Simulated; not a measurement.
# MgZr2N: what a guessed cell relaxes into

Aim: relax a trial structure of MgZr2N and see where it ends.

Computed with an electronic-structure code (DFT PBE, scalar-relativistic, plane waves, PAW, unless a step's input says otherwise).

### Step 1. The starting structure

Symmetry: P-6m2, No. 187, hexagonal system. The conventional cell has a = 3.482 Å, b = 3.482 Å, c = 4.793 Å, α = 90.00°, β = 90.00°, γ = 120.00°. Around Mg (site symmetry -6m2) lie 6 Zr at 2.31 Å. Around Zr (site symmetry 3m) lie 2 Zr at 2.27 to 2.53 Å and 3 Mg at 2.31 Å and 3 N at 2.37 Å. Around N (site symmetry -6m2) lie 6 Zr at 2.37 Å.

Coordinates:

```xyz
4
Lattice="3.4820 0.0000 0.0000 -1.7410 3.0155 0.0000 0.0000 0.0000 4.7925" Properties=species:S:1:pos:R:3 pbc="T T T"
Mg    0.0000    2.0104    0.0000
Zr    1.7410    1.0052    1.1327
Zr    1.7410    1.0052    3.6599
N     0.0000    0.0000    2.3963
```

A structure generator made this guess: species swapped into a database cell of Co2SbAs (P-6m2, No. 187), with Zr on the Co sites, N on the Sb sites and Mg on the As sites. Its size is a rough estimate.

### Step 2. The guess as it stands, on a coarse mesh

Contents of input.yaml:

```yaml
crystal:
  lattice:
    - [3.48204755, 0.0, 0.0]
    - [-1.74102378, 3.01554164, 0.0]
    - [0.0, 0.0, 4.79254508]
  atoms:
    - { symbol: Mg, position: [0.33333333, 0.66666667, 0.0] }
    - { symbol: Zr, position: [0.66666667, 0.33333333, 0.23633599] }
    - { symbol: Zr, position: [0.66666667, 0.33333333, 0.76366401] }
    - { symbol: "N", position: [0.0, 0.0, 0.5] }
basis:
  ecutwfc: 420
kpoints:
  mp_grid: { grid: [6, 6, 4] }
hamiltonian:
  xc: pbe
scf:
  occupations: { method: gaussian, width: 0.1 }
  lower_state_search: "off"
output:
  forces: true
  stress: true
  eigenvalues: true
```

Command:

```sh
dft run input.yaml --threads 1 --pin off --max-ram 2560MiB --backend cpu --events-out ev --progress --plain --runs-dir out
```

Standard output, shortened:

```text
[...]
SCF converged after 8 iterations
Free energy (F): -10666.136961 eV
[...]
E sigma→0 (E₀):  -10666.127723 eV
Entropy (-TS):   -0.018476 eV (-4.619 meV/atom)
Fermi energy:    17.678036 eV
[...]
--- Forces (eV/Å), atoms counted from 1 ---
  atom   1  Mg    -0.00000000     0.00000000     0.00000000
  atom   2  Zr     0.00000000    -0.00000000     9.66710278
  atom   3  Zr     0.00000000    -0.00000000    -9.66710278
  atom   4  N      0.00000000    -0.00000000     0.00000000
[...]
--- Stress (GPa, compression-positive) ---
       63.039428       0.000000       0.000000
        0.000000      63.039428       0.000000
        0.000000       0.000000     106.114185
  P = ⅓ Tr σ = 77.3977 GPa (773.977 kbar)
--- Band table (eV; the first three rows and the last of 21) ---
  k-point 0: bands = ["-58.7964", "-31.1369", "-30.0604", "-25.5854", "-25.5854", "-25.5443", "-11.5138", "-9.0990", "-9.0990", "-8.2801", "-8.2801", "-6.3142", "3.1784", "12.6440", "13.1305", "13.1663", "13.1663", "15.6023", "16.2401", "16.2401", "18.7614", "18.7614", "19.6416", "19.6416"]
[...]
```

It took 2.7 s on 1 thread of Arm Neoverse V1, shared host; peak memory 0.32 GiB.

From the probe: pressure 77.4 GPa, largest force 9.67 eV/Å, gap on this mesh none (metal). A cheap, loose relaxation comes first.

(Part 1 of 4 ends here.)
